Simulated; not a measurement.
# CaCo2As2 (I4/mmm): equation of state, part 4 of 4

How stiff is CaCo2As2 (I4/mmm)? Energies and pressures are computed at volumes on both sides of the relaxed cell and fitted.

DFT PBE, scalar-relativistic, plane waves, PAW. Earlier steps stand in the parts before. Spin polarisation is switched off on purpose; where the compound carries moments, volume, stiffness and gap are then not the real material's.

## 5. At 1.040 of the relaxed volume

File input.yaml:

```yaml
crystal:
  lattice:
    - [-1.9463103051, 1.9463103051, 5.7891257393]
    - [1.9463103051, -1.9463103051, 5.7891257393]
    - [1.9463103051, 1.9463103051, -5.7891257393]
  atoms:
    - { symbol: Ca, position: [0.0, 0.0, 0.0] }
    - { symbol: Co, position: [0.75, 0.25, 0.5] }
    - { symbol: Co, position: [0.25, 0.75, 0.5] }
    - { symbol: As, position: [0.362784715, 0.362784715, 0.0] }
    - { symbol: As, position: [0.637215285, 0.637215285, 0.0] }
basis:
  ecutwfc: 420
  ecutrho_ratio: 4
kpoints:
  mp_grid: { grid: [14, 14, 14] }
hamiltonian:
  xc: pbe
scf:
  occupations: { method: gaussian, width: 0.05 }
output:
  forces: true
  stress: true
  eigenvalues: true
relax:
  f_tol: 0.01
  max_steps: 40
  cell: { stress_tol: 0.1, fix: [volume] }
```

Command:

```
> dft run input.yaml --threads 2 --pin off --max-ram 5120MiB --backend cpu --events-out ev --progress --plain --runs-dir out
```

The log of the run:

```text
Warning: RAYON_NUM_THREADS=2 ignored (pool sized by the plan → 2); use --threads N
basis.fft_grid_basis auto: the FFT boxes are laid along the combinations [[1, 0, 1], [0, 1, 1], [0, 0, 1]] of the cell's own vectors, 3.893, 3.893 and 6.410 Å long. The dense box has 27×27×45 points. Along the cell's own vectors, as sized, it would have 45×45×45, 2.78 times as many. Of the 16 symmetry operations that the crystal satisfies within crystal.symmetry.tolerance (time reversal apart; of a slab, those that keep its plane) the dense box along the cell's own vectors carries 16, and the one as laid loses 12 of those. basis.fft_grid_basis: typed keeps the cell's own vectors: state it where this run's energies or levels are differenced outside the engine with another run's, or held beside a run that keeps those vectors.
Engine: dft, aarch64-unknown-linux-gnu
Pseudopotentials: kind: paw
Pseudopotential: Ca, paw, valence charge 10, recommended cutoff 420 eV (normal), Ca.paw
Pseudopotential: Co, paw, valence charge 17, recommended cutoff 420 eV (normal), Co.paw
Pseudopotential: As, paw, valence charge 15, recommended cutoff 420 eV (normal), As.paw
Functional definition: PBE
  parameter kappa = 0.804
  parameter beta = 0.06672455060314922
  exchange = pbe_x(kappa = kappa, mu = beta*pi^2/3)
  correlation = pbe_c(beta = beta)
Crystal: 5 atoms, lattice volume = 87.720 Å³
Basis set: ecut = 420 eV, 1735 PW (Γ), FFT grids on a1+a3, a2+a3, a3, exchange–correlation on 54×54×90 points (8 copies of the dense FFT grid, shifted against one another)
Bands: 45, of which v1, the nominal top of the filled ones, is band 37 counted from 1 (36 counted from 0)
Symmetry: 16 space group operations
Space group: I4/mmm (ITA 139), of the structure as read, at distance tolerance 4.4e-5 Å
k-points: 244 of 2744
Non-local potential: Ca, projectors of the file, l = 0: 3, l = 1: 2, l = 2: 2
Non-local potential: Co, projectors of the file, l = 0: 3, l = 1: 2, l = 2: 3, l = 3: 1
Non-local potential: As, projectors of the file, l = 0: 2, l = 1: 2, l = 2: 3, l = 3: 1
PAW form: soft (Blöchl's): semilocal exchange-correlation on the pseudo side does not see the compensation charge
PAW one-centre angular grid: Ca, 110 points (default); XC on 64 Gauss nodes
PAW one-centre angular grid: Co, 590 points (default); XC on 64 Gauss nodes
PAW one-centre angular grid: As, 590 points (default); XC on 64 Gauss nodes
Initial density: superposition of atomic densities (neutral atoms: chi_scale 0, normalization atom), corrected by the library's trained network
Initial wavefunctions: pseudopotential atomic-orbital guess
Functional: x = pbe(κ = 0.804, μ = 0.2195149727645171), c = pbe(β = 0.06672455060314922)
SCF iter   1: F=—  HF=-21784.325390 eV  |F-HF|=—  |Δ(HF+E_count)|=         —  Δρ=3.13e-3  dr2=5.47e-3  ethr=1.77e-3  ⟨swp⟩=7.7  Hψ=45429  notcnv=0  defer=88
preconditioner: auto → Kerker (q_TF=auto, 2.652 Å⁻¹)  [metal: Δε(μ)=0.000 eV  Ē_g=9.416 eV  σ=0.050 eV  W_gap=0.01  n_scr=32 (ndim 8)  ℏωp=23.8 eV  f_vac=0.000  D(μ)=5.23/eV (n_scr^D=54)]
SCF iter   2: F=—  HF=-21784.325334 eV  |F-HF|=—  |Δ(HF+E_count)|=   5.61e-5  Δρ=2.42e-3  dr2=4.05e-3  ethr=7.39e-6  ⟨swp⟩=2.1  Hψ=17415  notcnv=0  defer=221
SCF iter   3: F=—  HF=-21784.325103 eV  |F-HF|=—  |Δ(HF+E_count)|=   2.31e-4  Δρ=6.30e-4  dr2=3.94e-4  ethr=5.47e-6  ⟨swp⟩=1.1  Hψ=10383  notcnv=0  defer=221
SCF iter   4: F=—  HF=-21784.325067 eV  |F-HF|=—  |Δ(HF+E_count)|=   3.62e-5  Δρ=2.84e-4  dr2=7.70e-5  ethr=5.32e-7  ⟨swp⟩=2.1  Hψ=13056  notcnv=0  defer=221
SCF iter   5: F=—  HF=-21784.325079 eV  |F-HF|=—  |Δ(HF+E_count)|=   1.23e-5  Δρ=1.37e-4  dr2=1.85e-5  ethr=1.04e-7  ⟨swp⟩=2.0  Hψ=12995  notcnv=0  defer=221
SCF iter   6: F=—  HF=-21784.325078 eV  |F-HF|=—  |Δ(HF+E_count)|=   1.78e-6  Δρ=8.07e-5  dr2=4.75e-6  ethr=2.50e-8  ⟨swp⟩=2.4  Hψ=15472  notcnv=0  defer=221
SCF iter   7: F=—  HF=-21784.325077 eV  |F-HF|=—  |Δ(HF+E_count)|=   7.33e-7  Δρ=2.77e-5  dr2=9.45e-7  ethr=6.41e-9  ⟨swp⟩=2.3  Hψ=17070  notcnv=0  defer=221
SCF iter   8: F=—  HF=-21784.325077 eV  |F-HF|=—  |Δ(HF+E_count)|=   1.24e-7  Δρ=1.11e-5  dr2=1.47e-7  ethr=1.28e-9  ⟨swp⟩=2.7  Hψ=16868  notcnv=0  defer=221
SCF iter   9: F=-21784.325077 eV  HF=-21784.325077 eV  |F-HF|=4.37e-10  |Δ(HF+E_count)|=   1.10e-8  Δρ=2.05e-6  dr2=2.81e-9  ethr=1.35e-10  ⟨swp⟩=8.7  Hψ=42959  notcnv=0
SCF 1 converged in 9 iterations: F = -21784.325077 eV  dr2 = 2.81e-9
relax step   1: F+E_penalty+E_count = -21784.32507678 eV  Δ(F+E_penalty+E_count) = +0.000e0 eV  max|allowed force component| = 1.763e-1 eV/Å  Δτ_max = 0.0000 Å  P = -3.325 GPa  Ω = 87.720 Å³  fix = [volume]  reactions: volume -3.325 GPa  (9 SCF iters, dr2 threshold 1.00e-7 eV, accepted)
Initial density: handed on by an earlier stage of this run
Initial wavefunctions: those handed on with the density
iter 1 solved again at ethr=1.73e-6 eV; its pass at ethr=3.10e-3 eV (dr2=1.28e-3 eV) is discarded
SCF iter   1: F=—  HF=-21784.328024 eV  |F-HF|=—  |Δ(HF+E_count)|=         —  Δρ=1.12e-3  dr2=1.26e-3  ethr=1.73e-6  ⟨swp⟩=2.0  Hψ=47721  notcnv=0
preconditioner: auto → Kerker (q_TF=auto, 2.652 Å⁻¹)  [metal: Δε(μ)=0.002 eV  Ē_g=9.421 eV  σ=0.050 eV  W_gap=0.02  n_scr=32 (ndim 8)  ℏωp=23.8 eV  f_vac=0.000  D(μ)=5.38/eV (n_scr^D=54)]
SCF iter   2: F=—  HF=-21784.327910 eV  |F-HF|=—  |Δ(HF+E_count)|=   1.14e-4  Δρ=4.90e-4  dr2=3.11e-4  ethr=1.70e-6  ⟨swp⟩=1.0  Hψ=10980  notcnv=0
SCF iter   3: F=—  HF=-21784.327873 eV  |F-HF|=—  |Δ(HF+E_count)|=   3.73e-5  Δρ=1.58e-4  dr2=3.54e-5  ethr=4.21e-7  ⟨swp⟩=2.0  Hψ=13332  notcnv=0
SCF iter   4: F=—  HF=-21784.327865 eV  |F-HF|=—  |Δ(HF+E_count)|=   7.43e-6  Δρ=5.44e-5  dr2=4.03e-6  ethr=4.78e-8  ⟨swp⟩=2.0  Hψ=17308  notcnv=0
SCF iter   5: F=—  HF=-21784.327864 eV  |F-HF|=—  |Δ(HF+E_count)|=   9.55e-7  Δρ=2.19e-5  dr2=6.17e-7  ethr=5.44e-9  ⟨swp⟩=2.0  Hψ=16747  notcnv=0
SCF iter   6: F=-21784.327864 eV  HF=-21784.327864 eV  |F-HF|=1.16e-7  |Δ(HF+E_count)|=   1.74e-7  Δρ=1.52e-5  dr2=2.25e-7  ethr=6.76e-10  ⟨swp⟩=4.2  Hψ=37699  notcnv=0
SCF 2 converged in 6 iterations: F = -21784.327864 eV  dr2 = 2.25e-7
relax step   2: F+E_penalty+E_count = -21784.32786404 eV  Δ(F+E_penalty+E_count) = -2.787e-3 eV  max|allowed force component| = 4.602e-2 eV/Å  Δτ_max = 0.0104 Å  P = -2.936 GPa  Ω = 87.720 Å³  fix = [volume]  reactions: volume -2.936 GPa  (6 SCF iters, dr2 threshold 5.00e-7 eV, accepted)
Basis set: ecut = 420 eV, 1751 PW (Γ), FFT grids on a1+a3, a2+a3, a3, exchange–correlation on 54×54×90 points (8 copies of the dense FFT grid, shifted against one another)
iter 1 solved again at ethr=1.09e-6 eV; its pass at ethr=3.10e-3 eV (dr2=8.08e-4 eV) is discarded
SCF iter   1: F=—  HF=-21784.328324 eV  |F-HF|=—  |Δ(HF+E_count)|=         —  Δρ=8.43e-4  dr2=7.88e-4  ethr=1.09e-6  ⟨swp⟩=2.0  Hψ=46241  notcnv=0
preconditioner: auto → Kerker (q_TF=auto, 2.652 Å⁻¹)  [metal: Δε(μ)=0.001 eV  Ē_g=9.425 eV  σ=0.050 eV  W_gap=0.02  n_scr=32 (ndim 8)  ℏωp=23.8 eV  f_vac=0.000  D(μ)=5.34/eV (n_scr^D=54)]
SCF iter   2: F=—  HF=-21784.328269 eV  |F-HF|=—  |Δ(HF+E_count)|=   5.47e-5  Δρ=3.25e-4  dr2=1.83e-4  ethr=1.06e-6  ⟨swp⟩=1.0  Hψ=10980  notcnv=0
SCF iter   3: F=—  HF=-21784.328241 eV  |F-HF|=—  |Δ(HF+E_count)|=   2.81e-5  Δρ=1.22e-4  dr2=2.54e-5  ethr=2.47e-7  ⟨swp⟩=1.7  Hψ=11544  notcnv=0
SCF iter   4: F=—  HF=-21784.328251 eV  |F-HF|=—  |Δ(HF+E_count)|=   9.93e-6  Δρ=5.60e-5  dr2=3.01e-6  ethr=3.44e-8  ⟨swp⟩=2.4  Hψ=15272  notcnv=0
SCF iter   5: F=—  HF=-21784.328250 eV  |F-HF|=—  |Δ(HF+E_count)|=   6.26e-7  Δρ=1.27e-5  dr2=2.30e-7  ethr=4.07e-9  ⟨swp⟩=2.0  Hψ=17449  notcnv=0
SCF iter   6: F=-21784.328250 eV  HF=-21784.328250 eV  |F-HF|=6.32e-8  |Δ(HF+E_count)|=   6.53e-8  Δρ=9.96e-6  dr2=1.00e-7  ethr=1.79e-10  ⟨swp⟩=4.4  Hψ=38650  notcnv=0
the search or the solves at the SCF's close seem to have found levels that the self-consistency loop had missed (the run counts 1). By its estimate they hold under 1e-12 electrons; where the run keeps them, the occupations were computed again with them
SCF 3 converged in 6 iterations: F = -21784.328250 eV  dr2 = 1.00e-7
relax step   3: F+E_penalty+E_count = -21784.32824992 eV  Δ(F+E_penalty+E_count) = -3.859e-4 eV  max|allowed force component| = 1.081e-2 eV/Å  Δτ_max = 0.0045 Å  P = -2.745 GPa  Ω = 87.720 Å³  energy of the carried Pulay correction = -1.831e-17 eV  fix = [volume]  reactions: volume -2.745 GPa  (6 SCF iters, dr2 threshold 1.32e-7 eV, accepted)
[... 10 lines left out ...]
relax step   4: F+E_penalty+E_count = -21784.32829917 eV  Δ(F+E_penalty+E_count) = -4.925e-5 eV  max|allowed force component| = 8.912e-3 eV/Å  Δτ_max = 0.0001 Å  P = -2.734 GPa  Ω = 87.720 Å³  energy of the carried Pulay correction = -1.373e-17 eV  fix = [volume]  reactions: volume -2.734 GPa  (7 SCF iters, dr2 threshold 7.30e-9 eV, accepted)
Initial wavefunctions: pseudopotential atomic-orbital guess (no wavefunctions were taken with the density)
iter 1 solved again at ethr=4.61e-6 eV; its pass at ethr=3.10e-3 eV (dr2=3.41e-3 eV) is discarded
SCF iter   1: F=—  HF=-21784.328128 eV  |F-HF|=—  |Δ(HF+E_count)|=         —  Δρ=1.60e-4  dr2=5.39e-7  ethr=4.61e-6  ⟨swp⟩=2.1  Hψ=65400  notcnv=0
eigensolver tolerance schedule: the retry pair's looser diagonalisation over-reported the residual by 6322.06 of it (diagonalisation noise at an unbounded share of the residual, at the tolerance the schedule requests for it); recorded, not acted on — ethr = c·dr2/N_el stays at c = 1.0e-1
preconditioner: auto → Kerker (q_TF=auto, 2.652 Å⁻¹)  [metal: Δε(μ)=0.001 eV  Ē_g=9.426 eV  σ=0.050 eV  W_gap=0.01  n_scr=32 (ndim 8)  ℏωp=23.8 eV  f_vac=0.000  D(μ)=5.33/eV (n_scr^D=54)]
SCF iter   2: F=—  HF=-21784.328274 eV  |F-HF|=—  |Δ(HF+E_count)|=   1.46e-4  Δρ=8.17e-5  dr2=1.56e-7  ethr=7.29e-10  ⟨swp⟩=3.0  Hψ=27042  notcnv=0
SCF iter   3: F=—  HF=-21784.328315 eV  |F-HF|=—  |Δ(HF+E_count)|=   4.06e-5  Δρ=1.59e-5  dr2=9.69e-9  ethr=2.11e-10  ⟨swp⟩=2.0  Hψ=14808  notcnv=0
SCF iter   4: F=—  HF=-21784.328316 eV  |F-HF|=—  |Δ(HF+E_count)|=   1.54e-6  Δρ=1.89e-6  dr2=1.14e-9  ethr=1.31e-11  ⟨swp⟩=2.0  Hψ=17824  notcnv=0
SCF iter   5: F=—  HF=-21784.328316 eV  |F-HF|=—  |Δ(HF+E_count)|=  8.73e-11  Δρ=8.56e-7  dr2=2.93e-10  ethr=1.53e-12  ⟨swp⟩=2.0  Hψ=13420  notcnv=0
SCF iter   6: F=-21784.328316 eV  HF=-21784.328316 eV  |F-HF|=2.18e-11  |Δ(HF+E_count)|=  9.82e-11  Δρ=1.36e-7  dr2=4.59e-11  ethr=1.00e-12  ⟨swp⟩=4.0  Hψ=37682  notcnv=0
SCF 5 converged in 6 iterations: F = -21784.328316 eV  dr2 = 4.59e-11
relax step   5: F+E_penalty+E_count = -21784.32831624 eV  Δ(F+E_penalty+E_count) = -1.708e-5 eV  max|allowed force component| = 8.889e-3 eV/Å  Δτ_max = 0.0000 Å  P = -2.733 GPa  Ω = 87.720 Å³  fix = [volume]  reactions: volume -2.733 GPa  stress off target by 4.11e-2 GPa on what of the cell is left free  SCF on the basis re-selected at this cell (its energy is not comparable with the rows above)  (6 SCF iters)
basis re-selected at this cell: Δ(F+E_penalty+E_count) = -1.708e-5 eV, ΔP = +0.001 GPa vs the last step (what re-selecting the basis moved, of the pressure what is left beyond the Pulay correction that the steps carried, after the strain that the cell walked since its last selection, with what the two solves' SCF thresholds leave and, on support functions, any second-order correction that the steps lacked; it is no measure of the basis error at this ecutwfc). This SCF's stress stands 4.11e-2 GPa from its target on what of the cell is left free (relax.cell.stress_tol is 1.00e-1 GPa) and its largest allowed force component is 8.89e-3 eV/Å (relax.f_tol is 1.00e-2 eV/Å): within both
SCF converged after 6 iterations
Free energy (F): -21784.328316 eV
Harris-Foulkes:  -21784.328316 eV  (|F-HF|=2.18e-11)
Internal energy: -21784.321659 eV  (E = F + TS)
E sigma→0 (E₀):  -21784.324988 eV
Entropy (-TS):   -0.006657 eV (-1.331 meV/atom)
Fermi energy:    12.682814 eV
--- Per-component energies (eV) ---
  E_band       = -1187.644228
  E_kinetic    = 1395.315286
  E_local      = -12710.583276  (includes V_loc(G=0)·N_el)
  E_nonlocal   = -359.106399
  E_hartree    = 5909.565566
  E_xc         = -614.335334
  E_vxc        = -741.192943  (∫ρ·V_xc dr)
  E_paw        = -7566.635684  (= ΣΔE_a)
  E_vpaw       = -591.208729  (= ΣTr[D̂ρ^β])
  E_aug_tail   = 0.000161  (compensation charges beyond the density's cutoff)
  E_ewald      = -7838.541980
  E_smearing   = -0.006657  (= −TS)
  E_closure    = -0.000000  (closes the sum)
  Σ components = -21784.328316   (vs F -21784.328316, Δ=0.00e0)
--- Forces (eV/Å), atoms counted from 1 ---
  atom   1  Ca     0.00000000     0.00000000    -0.00000000
  atom   2  Co     0.00000000     0.00000000     0.00000000
  atom   3  Co     0.00000000     0.00000000     0.00000000
  atom   4  As    -0.00000000     0.00000000     0.00888926
  atom   5  As    -0.00000000     0.00000000    -0.00888926
  max |Σ_I F_I| component: 1.73e-18 eV/Å
--- Stress (GPa, compression-positive) ---
       -2.753545      -0.000000       0.000000
       -0.000000      -2.753545       0.000000
        0.000000       0.000000      -2.691901
  P = ⅓ Tr σ = -2.7330 GPa (-27.330 kbar)
--- Band table (eV; the first three rows and the last of 244) ---
  k-point 0: bands = ["-82.2068", "-82.1961", "-45.5913", "-45.5913", "-45.5333", "-45.5333", "-45.4419", "-45.4294", "-28.8158", "-23.1014", "-23.1014", "-23.1002", "-23.1002", "-23.0953", "-23.0883", "-23.0879", "-23.0866", "-23.0769", "-23.0754", "-9.8160", "-9.8160", "-9.8140", "-0.3026", "1.6734", "6.6723", "8.7488", "8.9601", "8.9601", "9.8471", "9.8471", "9.8542", "11.2795", "11.3385", "11.8749", "12.0417", "12.0417", "12.4786", "13.4500", "14.4427", "14.4427", "14.9448", "15.8019", "16.4115", "16.5954", "16.7921"]
  k-point 1: bands = ["-82.2065", "-82.1964", "-45.5916", "-45.5881", "-45.5366", "-45.5331", "-45.4416", "-45.4297", "-28.8152", "-23.1016", "-23.1014", "-23.1003", "-23.1002", "-23.0952", "-23.0881", "-23.0879", "-23.0865", "-23.0769", "-23.0754", "-9.8212", "-9.8199", "-9.8126", "-0.2305", "1.6798", "6.7562", "8.7790", "8.8053", "8.9639", "9.6256", "9.8483", "9.9011", "11.2873", "11.3339", "11.8244", "11.9112", "11.9456", "12.5789", "13.1863", "13.8918", "14.7870", "15.4360", "15.6218", "16.5449", "16.5967", "16.7723"]
  k-point 2: bands = ["-82.2057", "-82.1971", "-45.5926", "-45.5794", "-45.5456", "-45.5323", "-45.4407", "-45.4305", "-28.8137", "-23.1020", "-23.1015", "-23.1006", "-23.1001", "-23.0951", "-23.0877", "-23.0876", "-23.0862", "-23.0769", "-23.0756", "-9.8351", "-9.8310", "-9.8085", "-0.0244", "1.6995", "6.9815", "8.4420", "8.8673", "8.9724", "9.0849", "9.8476", "10.0099", "11.2847", "11.3095", "11.6939", "11.7009", "11.7092", "12.6979", "12.7874", "13.3333", "15.2762", "15.3815", "15.6908", "16.4876", "16.6613", "16.8804"]
  k-point 243: bands = ["-82.2068", "-82.1962", "-45.5913", "-45.5913", "-45.5333", "-45.5333", "-45.4419", "-45.4294", "-28.8158", "-23.1024", "-23.1024", "-23.0992", "-23.0992", "-23.0956", "-23.0886", "-23.0876", "-23.0864", "-23.0767", "-23.0756", "-9.8171", "-9.8159", "-9.8159", "0.1797", "0.8832", "7.5200", "8.7001", "8.9898", "8.9898", "9.7485", "9.7485", "9.8574", "11.1021", "11.8777", "11.9295", "12.1103", "12.1103", "12.4786", "12.5826", "13.9487", "14.6735", "14.6735", "15.3620", "16.3855", "17.3776", "17.3776"]
--- Relaxed structure (4 steps of the walk, 4 accepted, 1 SCFs on fresh bases) ---
  F+E_penalty+E_count = -21784.32831624 eV   max|allowed force component| = 8.889e-3 eV/Å   (the final SCF, on the basis selected at the relaxed cell)
  cell:  # Å, volume = 87.7197 Å³
    - [-1.939653550544476, 1.939653550544476, 5.828929669132341]
    - [1.939653550544476, -1.939653550544476, 5.828929669132341]
    - [1.939653550544476, 1.939653550544476, -5.828929669132341]
  atoms:
    - { symbol: Ca, position: [1.4982603195163657e-20, 1.4982603195163675e-20, 1.0185188189325514e-35] }
    - { symbol: Co, position: [0.75, 0.25, 0.5] }
    - { symbol: Co, position: [0.25, 0.75, 0.5] }
    - { symbol: As, position: [0.36151515577828064, 0.36151515577828064, -4.315757628582151e-36] }
    - { symbol: As, position: [0.6384848442217195, 0.6384848442217195, -6.656067609726294e-36] }
```

It took 4.5 min on 2 threads of Arm Neoverse N1, shared host; peak memory 0.91 GiB.

Step by step:

| step | energy from step 1 (meV/atom) | largest force component (eV/Å) | pressure (GPa) | volume (Å³/atom) |
| --- | --- | --- | --- | --- |
| 1 | 0.0 | 0.176 | -3.33 | 17.544 |
| 2 | -0.6 | 0.046 | -2.94 | 17.544 |
| 3 | -0.6 | 0.011 | -2.75 | 17.544 |
| 4 | -0.6 | 0.009 | -2.73 | 17.544 |
| 5 | -0.6 | 0.009 | -2.73 | 17.544 |

Step 1 is the start. Step 5 repeats the geometry before it on a plane-wave basis chosen anew for the final cell, which leaves the energy as it was.

This gives: volume 17.544 Å³/atom, pressure -2.73 GPa, metallic.

## 6. Energy and pressure against volume

Energies have the smearing extrapolated to zero and count from the lowest point.

| volume (Å³/atom) | energy (meV/atom) | pressure (GPa) | gap (eV) |
| --- | --- | --- | --- |
| 16.194 | 6.35 | 3.04 | metal |
| 16.532 | 1.57 | 1.52 | metal |
| 16.869 | 0.00 | 0.01 | metal |
| 17.207 | 1.54 | -1.43 | metal |
| 17.544 | 5.95 | -2.73 | metal |

volume (Å³/atom), energy (meV/atom) and a bar:
```
    16.19        6.4 ##############################
    16.53        1.6 #######
    16.87        0.0 
    17.21        1.5 #######
    17.54        6.0 ############################
```

## 7. Summary of results

This closing draws on all 4 parts.

| quantity | value |
| --- | --- |
| V0 | 16.868 Å³/atom |
| B0 | 73 GPa |
| B0′ | 1.7 |
| scatter of the fit | 0.007 meV/atom |

A third-order Birch–Murnaghan fit puts the minimum at 16.87 Å³/atom with a bulk modulus of 73 GPa. One per cent of compression takes about 0.73 GPa. These are values at 0 K without zero-point motion. Spin polarisation wasn't allowed in this run.
